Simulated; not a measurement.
**IrRu under changes of volume**

One of the cells (13.932 Å³/atom); the others are scaled copies at fixed shape and fractional positions:

```xyz
2
Lattice="1.3481 0.7784 4.4258 -1.3481 0.7784 4.4258 0.0000 -1.5567 4.4258" Properties=species:S:1:pos:R:3 pbc="T T T"
Ir    0.0000    0.0000    0.0000
Ru    0.0000    0.0000    6.6387
```

The cell comes from a database or a generator and needn't be the stable form of this composition.

```yaml
Program: an electronic-structure code
Functional: HSE06
Potentials_or_basis: built-in PAW
Cutoff: "420 eV (not typed: the program's choice for these potentials)"
k_mesh: 8 × 8 × 8
Occupations: fermi-dirac, width 0.05 eV
Spin: no spin polarisation
```

```csv
volume (Å³/atom),energy over the lowest point (meV/atom),pressure (GPa)
13.096,23.00,15.6
13.375,4.04,6.5
13.654,0.00,-1.6
13.932,?,?
14.211,30.02,-15.1
14.490,61.22,-20.7
14.768,101.57,-25.6
```

Question: What does the run at 13.932 Å³/atom give?

Answer: Energy over the lowest point 9.17 meV/atom; pressure -8.8 GPa.

Worked out: A Birch-Murnaghan fit of order 3 (a polynomial in V^(-2/3)) to the other rows has its minimum at 13.59 Å³/atom with B0 = V·E''(V) = 379 GPa and B' = 4.9 at fixed shape and positions, which overstates the stiffness. It gives 9.13 meV/atom at 13.932 Å³/atom, against the run's 9.17, and -dE/dV = -8.7 GPa, against -8.8.

Energies are extrapolated to zero smearing.

Caveats: the PAW data sets come from PBE, with cores solved anew for the run's functional, which leaves a small shift of forces and pressure; the thresholds are loose for stress.

Cost: 7 timed runs behind this (HSE06 single point; inputs of 2 atoms) took 46 to 68 s of wall time each (median 52 s), on one NVIDIA H100 GPU, with 2 threads of AMD EPYC 7R13 (Zen 3). The hosts were shared with other jobs. The program was a development build.
